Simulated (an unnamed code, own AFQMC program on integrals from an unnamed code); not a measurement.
# MoH₂ClO₂F₂ (quartet): AFQMC on the coupled-cluster ladder as a fragment species, def2-SVP

How near does AFQMC come to the top of the ladder for MoH₂ClO₂F₂ (quartet)?

Method: def2-SVP, frozen cores; program: unnamed code, Gaussian basis, and an in-house AFQMC program on its integrals; all values are calculated.

To be run: PBE (unrestricted); CCSD(T) on UHF; r2SCAN (unrestricted); PBE0 (unrestricted); B3LYP (unrestricted); CCSD(T) on UHF; MP2 on UHF; PBE (unrestricted); wB97M-V (unrestricted); r2SCAN (unrestricted); PBE0 (unrestricted); B3LYP (unrestricted); B2PLYP (unrestricted); wB97M-V (unrestricted); B2PLYP (unrestricted); Phaseless AFQMC, CISD trial on UHF.

18 further runs of the same task are left out: 3 that didn't finish, 15 set aside as unsound or not needed.

**1. The system**

The geometry is a PBE0/def2-SVP stationary point (not a proven minimum). No spin-orbit coupling is included. Elements past krypton take def2 core potentials.

8 atoms, charge 0, spin multiplicity 4.

Atoms are counted from 1 here; the program's logs count them from 0.

Bond lengths: O1–Mo2 2.184 Å, O1–H7 0.973 Å, Mo2–O3 1.856 Å, Mo2–F4 1.850 Å, Mo2–F5 1.877 Å, Mo2–Cl6 2.355 Å, O3–H8 0.968 Å. Angles: Mo2–O1–H7 117.9°, O1–Mo2–O3 89.0°, O1–Mo2–F4 86.2°, O1–Mo2–F5 166.4°, O1–Mo2–Cl6 64.7°, O3–Mo2–F4 118.1°, O3–Mo2–F5 100.7°, O3–Mo2–Cl6 118.1°, F4–Mo2–F5 97.3°, F4–Mo2–Cl6 114.8°, F5–Mo2–Cl6 102.0°, Mo2–O3–H8 122.3°.

**2. PBE (unrestricted)**

Input file in.yaml:

```yaml
crystal:
  periodic: [false, false, false]
  atoms:
    - {symbol: O, position_ang: [-1.155203, -1.197059, -0.654055]}
    - {symbol: Mo, position_ang: [-0.263930, 0.681771, 0.014242]}
    - {symbol: O, position_ang: [1.292381, 0.226528, -0.889059]}
    - {symbol: F, position_ang: [-0.494948, 0.039115, 1.733225]}
    - {symbol: F, position_ang: [0.107979, 2.463402, 0.472131]}
    - {symbol: Cl, position_ang: [-2.249609, 0.899290, -1.233397]}
    - {symbol: H, position_ang: [-1.079057, -1.427471, -1.596758]}
    - {symbol: H, position_ang: [1.467625, -0.675447, -1.194229]}
basis:
  gaussian: {orbitals: def2-SVP}
magnetization: {spin_polarized: true, initial_magnetization: 3}
hamiltonian: {xc: {name: PBE}}
output: {orbitals: {seedname: orbitals}}
```

Command:

```sh
> dft run in.yaml --threads 1 --pin off --events-out ev --progress --plain --max-ram 8192MiB --backend cpu
```

Output:

```text
Functional definition: PBE
  name "PBE"
  cite "Perdew, Burke & Ernzerhof, Phys. Rev. Lett. 77, 3865 (1996) doi:10.1103/PhysRevLett.77.3865"
  parent pbe
  parameter kappa = 0.804
  parameter beta = 0.06672455060314922
  exchange = pbe_x(kappa = kappa, mu = beta*pi^2/3)
  correlation = pbe_c(beta = beta)
1196 factors; their error is unknown
mean field evaluation 1: about -23901.2609 eV, gradient 6.3e1 eV
mean field evaluation 2: about -23670.7487 eV, gradient 2.1e2 eV
mean field evaluation 4: about -23909.1612 eV, gradient 4.2e1 eV
mean field evaluation 8: about -23916.5030 eV, gradient 4.1e0 eV
mean field evaluation 16: about -23916.5224 eV, gradient 1.3e-2 eV
mean field evaluation 32: about -23916.4558 eV, gradient 2.9e0 eV
mean field -23916.52240845 eV, -878.9159873095 hartree, gradient 4.5e-5 eV, S^2 3.756350; 4 other end points of the search recorded, 0 dependent functions left out
reference -23916.52248154 eV, -878.9159899954 hartree; 35, 32 occupied and 80, 83 virtual orbitals, 1196 factors
Total energy: -23916.52248154 eV, -878.9159899954 hartree
```

It took 9 s on 1 thread of AMD EPYC 7R13 (Zen 3), shared host; peak memory 5.4 GiB.

From the report: ⟨S²⟩ of the determinant 3.756 (pure quartet: 3.75).

**3. CCSD(T) on UHF**

Edit in.yaml of step 2 so:

```diff
@@ -14,3 +14,2 @@
 magnetization: {spin_polarized: true, initial_magnetization: 3}
-hamiltonian: {xc: {name: PBE}}
-output: {orbitals: {seedname: orbitals}}
+correlation: {method: ccsd_t, electrons: outside_noble_gas, hamiltonian_folder: ham}
```

Command:

```sh
> dft run in.yaml --threads 1 --pin off --events-out ev --progress --plain --max-ram 24576MiB --backend cuda --devices 0, --max-vram 18GiB
```

Output, shortened:

```text
Functional definition: HF
  name "HF"
  cite "Fock, Z. Phys. 61, 126 (1930) doi:10.1007/BF01340294"
  parent pbe
[...]
1104 factors; integrals over basis functions are off by at most 1.0e-3 eV
[...]
mean field -23849.70129142 eV, -876.4603565514 hartree, gradient 2.9e-6 eV, S^2 3.772263; 5 other end points of the search recorded, 0 dependent functions left out
determinant -23849.70129142 eV, -876.4603565514 hartree, with singles and doubles -23877.95977304 eV, -877.4988365969 hartree
determinant -23848.13332445 eV, -876.4027348283 hartree, with singles and doubles -23876.52838956 eV, -877.4462342241 hartree
13 core orbitals not correlated: weight in the atoms' cores, before any rotation towards them, 0.981 or more for the frozen orbitals, at most 0.017 for the correlated occupied ones
reference -23849.70129142 eV, -876.4603565514 hartree; 22, 19 occupied and 80, 83 virtual orbitals, 1104 factors
second order -27.51847698 eV of doubles, -0.00000000 eV of singles
cycle   1  -28.27015523 eV  change   -1.2e-2 eV  update   8.1e-3
[...]
cycle  14  -28.28972313 eV  change    3.0e-5 eV  update   3.5e-5
perturbative correction -0.83255063 eV, -0.0305956714 hartree
Total energy: -23878.82356518 eV, -877.5305803723 hartree
```

Run time: 11 s. Hardware: 1 × NVIDIA H100 80GB HBM3 with 1 thread of AMD EPYC 7R13 (Zen 3), shared host; peak host memory 5.4 GiB.

From the report: ⟨S²⟩ of the determinant 3.772 (pure quartet: 3.75); correlation -29.1223 eV; T1 0.031; largest double amplitude 0.03.

This run also writes the integrals to the folder ham.

**4. r2SCAN (unrestricted)**

Edit in.yaml of step 3 so:

```diff
@@ -14,2 +14,2 @@
 magnetization: {spin_polarized: true, initial_magnetization: 3}
-correlation: {method: ccsd_t, electrons: outside_noble_gas, hamiltonian_folder: ham}
+hamiltonian: {xc: {name: r2SCAN}}
```

Command:

```sh
> dft run in.yaml --threads 1 --pin off --events-out ev --progress --plain --max-ram 8192MiB --backend cpu
```

Output:

```text
Functional definition: r2SCAN
  name "r2SCAN"
  cite "Furness, Kaplan, Ning, Perdew & Sun, J. Phys. Chem. Lett. 11, 8208 (2020) doi:10.1021/acs.jpclett.0c02405"
  cite "Furness, Kaplan, Ning, Perdew & Sun, J. Phys. Chem. Lett. 11, 9248 (2020) doi:10.1021/acs.jpclett.0c03077"
  parent r2scan
  parameter k0 = 0.174
  parameter k1 = 0.065
  parameter a1 = 4.9479
  exchange = r2scan_x(k0 = k0, k1 = k1, a1 = a1)
  correlation = r2scan_c
1196 factors; their error is unknown
mean field evaluation 1: about -23912.3672 eV, gradient 6.0e1 eV
mean field evaluation 2: about -23725.1063 eV, gradient 2.0e2 eV
mean field evaluation 4: about -23921.5358 eV, gradient 3.5e1 eV
mean field evaluation 8: about -23926.2592 eV, gradient 3.1e0 eV
mean field evaluation 16: about -23926.2488 eV, gradient 4.3e-3 eV
mean field evaluation 32: about -23925.2842 eV, gradient 1.8e0 eV
mean field -23926.24875115 eV, -879.2734238110 hartree, gradient 2.8e-5 eV, S^2 3.761079; 3 other end points of the search recorded, 0 dependent functions left out
reference -23926.24878985 eV, -879.2734252332 hartree; 35, 32 occupied and 80, 83 virtual orbitals, 1196 factors
Total energy: -23926.24878985 eV, -879.2734252332 hartree
```

Run time: 16 s. Hardware: 1 thread of AMD EPYC 7R13 (Zen 3), shared host; peak memory 5.4 GiB.

From the report: ⟨S²⟩ of the determinant 3.761 (pure quartet: 3.75).

**5. PBE0 (unrestricted)**

Edit in.yaml of step 4 so:

```diff
@@ -14,2 +14,3 @@
 magnetization: {spin_polarized: true, initial_magnetization: 3}
-hamiltonian: {xc: {name: r2SCAN}}
+hamiltonian: {xc: {name: PBE0}}
+output: {orbitals: {seedname: orbitals}}
```

Same command.

Output, shortened:

```text
Functional definition: PBE0
  name "PBE0"
  cite "Adamo & Barone, J. Chem. Phys. 110, 6158 (1999) doi:10.1063/1.478522"
  cite "Perdew, Burke & Ernzerhof, Phys. Rev. Lett. 77, 3865 (1996) doi:10.1103/PhysRevLett.77.3865"
  parent pbe
[...]
1104 factors; integrals over basis functions are off by at most 1.0e-3 eV
[...]
mean field -23915.84771723 eV, -878.8911928646 hartree, gradient 5.3e-5 eV, S^2 3.760161; 4 other end points of the search recorded, 0 dependent functions left out
reference -23915.84777265 eV, -878.8911949012 hartree; 35, 32 occupied and 80, 83 virtual orbitals, 1104 factors
Total energy: -23915.84777265 eV, -878.8911949012 hartree
```

It took 12 s on 1 thread of AMD EPYC 7R13 (Zen 3), shared host; peak memory 5.4 GiB.

From the report: ⟨S²⟩ of the determinant 3.760 (pure quartet: 3.75).

**6. B3LYP (unrestricted)**

Edit in.yaml of step 5 so:

```diff
@@ -14,3 +14,2 @@
 magnetization: {spin_polarized: true, initial_magnetization: 3}
-hamiltonian: {xc: {name: PBE0}}
-output: {orbitals: {seedname: orbitals}}
+hamiltonian: {xc: {name: B3LYP}}
```

Same command.

Output, shortened:

```text
Functional definition: B3LYP
  name "B3LYP"
  cite "Stephens, Devlin, Chabalowski & Frisch, J. Phys. Chem. 98, 11623 (1994) doi:10.1021/j100096a001"
  cite "Becke, Phys. Rev. A 38, 3098 (1988) doi:10.1103/PhysRevA.38.3098"
  cite "Lee, Yang & Parr, Phys. Rev. B 37, 785 (1988) doi:10.1103/PhysRevB.37.785"
  cite "Vosko, Wilk & Nusair, Can. J. Phys. 58, 1200 (1980) doi:10.1139/p80-159"
[...]
1104 factors; integrals over basis functions are off by at most 1.0e-3 eV
[...]
mean field -23930.82251831 eV, -879.4415066538 hartree, gradient 1.9e-5 eV, S^2 3.758316; 4 other end points of the search recorded, 0 dependent functions left out
reference -23930.82283540 eV, -879.4415183066 hartree; 35, 32 occupied and 80, 83 virtual orbitals, 1104 factors
Total energy: -23930.82283540 eV, -879.4415183066 hartree
```

It took 12 s on 1 thread of AMD EPYC 7R13 (Zen 3), shared host; peak memory 5.4 GiB.

From the report: ⟨S²⟩ of the determinant 3.758 (pure quartet: 3.75).

**7. CCSD(T) on UHF**

Edit in.yaml of step 6 so:

```diff
@@ -12,4 +12,4 @@
 basis:
-  gaussian: {orbitals: def2-SVP}
+  gaussian: {orbitals: def2-TZVPP}
 magnetization: {spin_polarized: true, initial_magnetization: 3}
-hamiltonian: {xc: {name: B3LYP}}
+correlation: {method: ccsd_t, electrons: outside_noble_gas}
```

Command:

```sh
> dft run in.yaml --threads 1 --pin off --events-out ev --progress --plain --max-ram 24576MiB --backend cuda --devices 0, --max-vram 18GiB
```

Output, shortened:

```text
Functional definition: HF
  name "HF"
  cite "Fock, Z. Phys. 61, 126 (1930) doi:10.1007/BF01340294"
  parent pbe
[...]
1624 factors; integrals over basis functions are off by at most 7.4e-4 eV
[...]
mean field -23867.00326816 eV, -877.0961924692 hartree, gradient 1.8e-6 eV, S^2 3.775295; 3 other end points of the search recorded, 0 dependent functions left out
determinant -23867.00326816 eV, -877.0961924692 hartree, with singles and doubles -23903.99203871 eV, -878.4555047149 hartree
determinant -23865.44340301 eV, -877.0388684820 hartree, with singles and doubles -23902.58172795 eV, -878.4036767505 hartree
13 core orbitals not correlated: weight in the atoms' cores, before any rotation towards them, 0.978 or more for the frozen orbitals, at most 0.020 for the correlated occupied ones
reference -23867.00326816 eV, -877.0961924692 hartree; 22, 19 occupied and 215, 218 virtual orbitals, 1624 factors
second order -36.42346263 eV of doubles, -0.00000000 eV of singles
cycle   1  -36.87711801 eV  change    -3.4e0 eV  update   3.6e-2
[...]
cycle  18  -37.01240920 eV  change   -7.1e-6 eV  update   2.2e-5
perturbative correction -1.57741317 eV, -0.0579688649 hartree
Total energy: -23905.59309053 eV, -878.5143422842 hartree
```

Run time: 38 s. Hardware: 1 × NVIDIA H100 80GB HBM3 with 1 thread of AMD EPYC 7R13 (Zen 3), shared host; peak host memory 5.4 GiB.

From the report: ⟨S²⟩ of the determinant 3.775 (pure quartet: 3.75); correlation -38.5898 eV; T1 0.032; largest double amplitude 0.03.

**8. MP2 on UHF**

Edit in.yaml of step 7 so:

```diff
@@ -12,4 +12,4 @@
 basis:
-  gaussian: {orbitals: def2-TZVPP}
+  gaussian: {orbitals: "def2-QZVPP.json"}
 magnetization: {spin_polarized: true, initial_magnetization: 3}
-correlation: {method: ccsd_t, electrons: outside_noble_gas}
+correlation: {method: mp2, electrons: outside_noble_gas}
```

Launched as before.

Output, shortened:

```text
Functional definition: HF
  name "HF"
  cite "Fock, Z. Phys. 61, 126 (1930) doi:10.1007/BF01340294"
  parent pbe
[...]
2756 factors; integrals over basis functions are off by at most 1.0e-3 eV
[...]
mean field -23867.93769938 eV, -877.1305321828 hartree, gradient 3.1e-6 eV, S^2 3.775917; 5 other end points of the search recorded, 0 dependent functions left out
13 core orbitals not correlated: weight in the atoms' cores, before any rotation towards them, 0.978 or more for the frozen orbitals, at most 0.021 for the correlated occupied ones
reference -23867.93769938 eV, -877.1305321828 hartree; 22, 19 occupied and 404, 407 virtual orbitals, 2756 factors
second order -39.63006602 eV of doubles, -0.00000000 eV of singles
Total energy: -23907.56776540 eV, -878.5869102469 hartree
```

Run time: 11 s. Hardware: 1 × NVIDIA H100 80GB HBM3 with 1 thread of AMD EPYC 7R13 (Zen 3), shared host; peak host memory 5.4 GiB.

From the report: ⟨S²⟩ of the determinant 3.776 (pure quartet: 3.75).

**9. PBE (unrestricted)**

Edit in.yaml of step 8 so:

```diff
@@ -12,4 +12,5 @@
 basis:
-  gaussian: {orbitals: "def2-QZVPP.json"}
+  gaussian: {orbitals: def2-TZVP}
 magnetization: {spin_polarized: true, initial_magnetization: 3}
-correlation: {method: mp2, electrons: outside_noble_gas}
+hamiltonian: {xc: {name: PBE}}
+output: {orbitals: {seedname: orbitals}}
```

Same command.

Output:

```text
Functional definition: PBE
  name "PBE"
  cite "Perdew, Burke & Ernzerhof, Phys. Rev. Lett. 77, 3865 (1996) doi:10.1103/PhysRevLett.77.3865"
  parent pbe
  parameter kappa = 0.804
  parameter beta = 0.06672455060314922
  exchange = pbe_x(kappa = kappa, mu = beta*pi^2/3)
  correlation = pbe_c(beta = beta)
1266 factors; their error is unknown
mean field evaluation 1: about -23915.1627 eV, gradient 7.2e1 eV
mean field evaluation 2: about -23647.5431 eV, gradient 2.3e2 eV
mean field evaluation 4: about -23920.8979 eV, gradient 5.6e1 eV
mean field evaluation 8: about -23933.1379 eV, gradient 3.7e0 eV
mean field evaluation 16: about -23933.1831 eV, gradient 4.0e-3 eV
mean field evaluation 32: about -23932.7023 eV, gradient 2.5e0 eV
mean field -23933.18309054 eV, -879.5282560831 hartree, gradient 2.3e-5 eV, S^2 3.757284; 4 other end points of the search recorded, 0 dependent functions left out
reference -23933.18315994 eV, -879.5282586335 hartree; 35, 32 occupied and 178, 181 virtual orbitals, 1266 factors
Total energy: -23933.18315994 eV, -879.5282586335 hartree
```

It took 6 s on 1 × NVIDIA H100 80GB HBM3 with 1 thread of AMD EPYC 7R13 (Zen 3), shared host; peak host memory 5.4 GiB.

From the report: ⟨S²⟩ of the determinant 3.757 (pure quartet: 3.75).

**10. wB97M-V (unrestricted)**

Edit in.yaml of step 9 so:

```diff
@@ -12,5 +12,5 @@
 basis:
-  gaussian: {orbitals: def2-TZVP}
+  gaussian: {orbitals: def2-SVP}
 magnetization: {spin_polarized: true, initial_magnetization: 3}
-hamiltonian: {xc: {name: PBE}}
+hamiltonian: {xc: {name: wB97M-V}}
 output: {orbitals: {seedname: orbitals}}
```

Command:

```sh
> dft run in.yaml --threads 1 --pin off --events-out ev --progress --plain --max-ram 8192MiB --backend cpu
```

Output, shortened:

```text
Functional definition: wB97M-V
  name "wB97M-V"
  cite "Mardirossian & Head-Gordon, J. Chem. Phys. 144, 214110 (2016) doi:10.1063/1.4952647"
  cite "Becke, J. Chem. Phys. 107, 8554 (1997) doi:10.1063/1.475007"
  cite "Vydrov & Van Voorhis, J. Chem. Phys. 133, 244103 (2010) doi:10.1063/1.3521275"
  # Of w^i u^j: cxij and so on, Table III.
[...]
  gx(w, u) = 1 - cx + cx01*u + cx10*w
  gss(w, u) = css00 + css04*u^4 + css10*w + css20*w^2 + css43*w^4*u^3
  gos(w, u) = cos00 + cos10*w + (cos20 + cos21*u)*w^2 + (cos60 + cos61*u)*w^6
[...]
      + integral(e_c_pw_mod_opposite_spin*gos(b97_w_opposite, b97_u_opposite)) + vv10(b, c)
1104 factors; integrals over basis functions are off by at most 1.0e-3 eV
238 factors; integrals over basis functions are off by at most 7.0e-6 eV
[...]
mean field -23923.86239486 eV, -879.1857268347 hartree, gradient 5.7e-5 eV, S^2 3.759914; 6 other end points of the search recorded, 0 dependent functions left out
reference -23923.86247943 eV, -879.1857299426 hartree; 35, 32 occupied and 80, 83 virtual orbitals, 1104 factors
Total energy: -23923.86247943 eV, -879.1857299426 hartree
```

It took 56 s on 1 thread of AMD EPYC 7R13 (Zen 3), shared host; peak memory 5.4 GiB.

From the report: ⟨S²⟩ of the determinant 3.760 (pure quartet: 3.75).

**11. r2SCAN (unrestricted)**

Edit in.yaml of step 10 so:

```diff
@@ -12,5 +12,4 @@
 basis:
-  gaussian: {orbitals: def2-SVP}
+  gaussian: {orbitals: def2-TZVP}
 magnetization: {spin_polarized: true, initial_magnetization: 3}
-hamiltonian: {xc: {name: wB97M-V}}
-output: {orbitals: {seedname: orbitals}}
+hamiltonian: {xc: {name: r2SCAN}}
```

Command:

```sh
> dft run in.yaml --threads 1 --pin off --events-out ev --progress --plain --max-ram 24576MiB --backend cuda --devices 0, --max-vram 18GiB
```

Output:

```text
Functional definition: r2SCAN
  name "r2SCAN"
  cite "Furness, Kaplan, Ning, Perdew & Sun, J. Phys. Chem. Lett. 11, 8208 (2020) doi:10.1021/acs.jpclett.0c02405"
  cite "Furness, Kaplan, Ning, Perdew & Sun, J. Phys. Chem. Lett. 11, 9248 (2020) doi:10.1021/acs.jpclett.0c03077"
  parent r2scan
  parameter k0 = 0.174
  parameter k1 = 0.065
  parameter a1 = 4.9479
  exchange = r2scan_x(k0 = k0, k1 = k1, a1 = a1)
  correlation = r2scan_c
1266 factors; their error is unknown
mean field evaluation 1: about -23926.6357 eV, gradient 6.8e1 eV
mean field evaluation 2: about -23709.1686 eV, gradient 2.2e2 eV
mean field evaluation 4: about -23936.7820 eV, gradient 4.0e1 eV
mean field evaluation 8: about -23942.9430 eV, gradient 2.3e0 eV
mean field evaluation 16: about -23942.9495 eV, gradient 3.7e-2 eV
mean field -23942.94950766 eV, -879.8871652924 hartree, gradient 6.5e-5 eV, S^2 3.762790; 1 other end points of the search recorded, 0 dependent functions left out
reference -23942.94953006 eV, -879.8871661155 hartree; 35, 32 occupied and 178, 181 virtual orbitals, 1266 factors
Total energy: -23942.94953006 eV, -879.8871661155 hartree
```

It took 6.5 s on 1 × NVIDIA H100 80GB HBM3 with 1 thread of AMD EPYC 7R13 (Zen 3), shared host; peak host memory 5.4 GiB.

From the report: ⟨S²⟩ of the determinant 3.763 (pure quartet: 3.75).

**12. PBE0 (unrestricted)**

Edit in.yaml of step 11 so:

```diff
@@ -14,2 +14,3 @@
 magnetization: {spin_polarized: true, initial_magnetization: 3}
-hamiltonian: {xc: {name: r2SCAN}}
+hamiltonian: {xc: {name: PBE0}}
+output: {orbitals: {seedname: orbitals}}
```

Same command.

Output:

```text
Functional definition: PBE0
  name "PBE0"
  cite "Adamo & Barone, J. Chem. Phys. 110, 6158 (1999) doi:10.1063/1.478522"
  cite "Perdew, Burke & Ernzerhof, Phys. Rev. Lett. 77, 3865 (1996) doi:10.1103/PhysRevLett.77.3865"
  parent pbe
  parameter a = 0.25
  parameter kappa = 0.804
  parameter beta = 0.06672455060314922
  exchange = (1 - a)*pbe_x(kappa = kappa, mu = beta*pi^2/3) + a*exact_x
  correlation = pbe_c(beta = beta)
1348 factors; their error is unknown
mean field evaluation 1: about -23918.9810 eV, gradient 6.2e1 eV
mean field evaluation 2: about -23819.7596 eV, gradient 1.7e2 eV
mean field evaluation 4: about -23931.1216 eV, gradient 1.7e1 eV
mean field evaluation 8: about -23932.2843 eV, gradient 6.4e-1 eV
mean field evaluation 16: about -23932.4228 eV, gradient 5.3e-3 eV
mean field evaluation 32: about -23932.3144 eV, gradient 1.7e0 eV
mean field -23932.42279860 eV, -879.5003158698 hartree, gradient 3.5e-5 eV, S^2 3.761957; 4 other end points of the search recorded, 0 dependent functions left out
reference -23932.42284436 eV, -879.5003175515 hartree; 35, 32 occupied and 178, 181 virtual orbitals, 1348 factors
Total energy: -23932.42284436 eV, -879.5003175515 hartree
```

Run time: 7 s. Hardware: 1 × NVIDIA H100 80GB HBM3 with 1 thread of AMD EPYC 7R13 (Zen 3), shared host; peak host memory 5.4 GiB.

From the report: ⟨S²⟩ of the determinant 3.762 (pure quartet: 3.75).

**13. B3LYP (unrestricted)**

Edit in.yaml of step 12 so:

```diff
@@ -14,3 +14,2 @@
 magnetization: {spin_polarized: true, initial_magnetization: 3}
-hamiltonian: {xc: {name: PBE0}}
-output: {orbitals: {seedname: orbitals}}
+hamiltonian: {xc: {name: B3LYP}}
```

Same command.

Output, shortened:

```text
Functional definition: B3LYP
  name "B3LYP"
  cite "Stephens, Devlin, Chabalowski & Frisch, J. Phys. Chem. 98, 11623 (1994) doi:10.1021/j100096a001"
  cite "Becke, Phys. Rev. A 38, 3098 (1988) doi:10.1103/PhysRevA.38.3098"
  cite "Lee, Yang & Parr, Phys. Rev. B 37, 785 (1988) doi:10.1103/PhysRevB.37.785"
  cite "Vosko, Wilk & Nusair, Can. J. Phys. 58, 1200 (1980) doi:10.1139/p80-159"
[...]
1336 factors; their error is unknown
[...]
mean field -23947.58305206 eV, -880.0574449084 hartree, gradient 6.6e-5 eV, S^2 3.759689; 4 other end points of the search recorded, 0 dependent functions left out
reference -23947.58335374 eV, -880.0574559949 hartree; 35, 32 occupied and 178, 181 virtual orbitals, 1336 factors
Total energy: -23947.58335374 eV, -880.0574559949 hartree
```

Wall time 6 s (1 × NVIDIA H100 80GB HBM3 with 1 thread of AMD EPYC 7R13 (Zen 3), shared host); peak host memory 5.4 GiB.

From the report: ⟨S²⟩ of the determinant 3.760 (pure quartet: 3.75).

**14. B2PLYP (unrestricted)**

Edit in.yaml of step 13 so:

```diff
@@ -12,4 +12,5 @@
 basis:
-  gaussian: {orbitals: def2-TZVP}
+  gaussian: {orbitals: def2-SVP}
 magnetization: {spin_polarized: true, initial_magnetization: 3}
-hamiltonian: {xc: {name: B3LYP}}
+hamiltonian: {xc: {name: B2PLYP}}
+correlation: {electrons: outside_noble_gas}
```

Command:

```sh
> dft run in.yaml --threads 1 --pin off --events-out ev --progress --plain --max-ram 8192MiB --backend cpu
```

Output, shortened:

```text
Functional definition: B2PLYP
  name "B2PLYP"
  cite "Grimme, J. Chem. Phys. 124, 034108 (2006) doi:10.1063/1.2148954"
  cite "Becke, Phys. Rev. A 38, 3098 (1988) doi:10.1103/PhysRevA.38.3098"
  cite "Lee, Yang & Parr, Phys. Rev. B 37, 785 (1988) doi:10.1103/PhysRevB.37.785"
[...]
1104 factors; integrals over basis functions are off by at most 1.0e-3 eV
[...]
mean field -23903.57635591 eV, -878.4402286538 hartree, gradient 8.4e-6 eV, S^2 3.764890; 6 other end points of the search recorded, 0 dependent functions left out
13 core orbitals not correlated: weight in the atoms' cores, before any rotation towards them, 0.988 or more for the frozen orbitals, at most 0.011 for the correlated occupied ones
reference -23903.57655272 eV, -878.4402358862 hartree; 22, 19 occupied and 80, 83 virtual orbitals, 1104 factors
second order -34.96192343 eV of doubles, -0.00000000 eV of singles
Total energy: -23913.01627204 eV, -878.7871391730 hartree
```

Wall time 22 s (1 thread of AMD EPYC 7R13 (Zen 3), shared host); peak memory 5.4 GiB.

From the report: ⟨S²⟩ of the determinant 3.765 (pure quartet: 3.75).

(Part 1 of 2 ends here.)
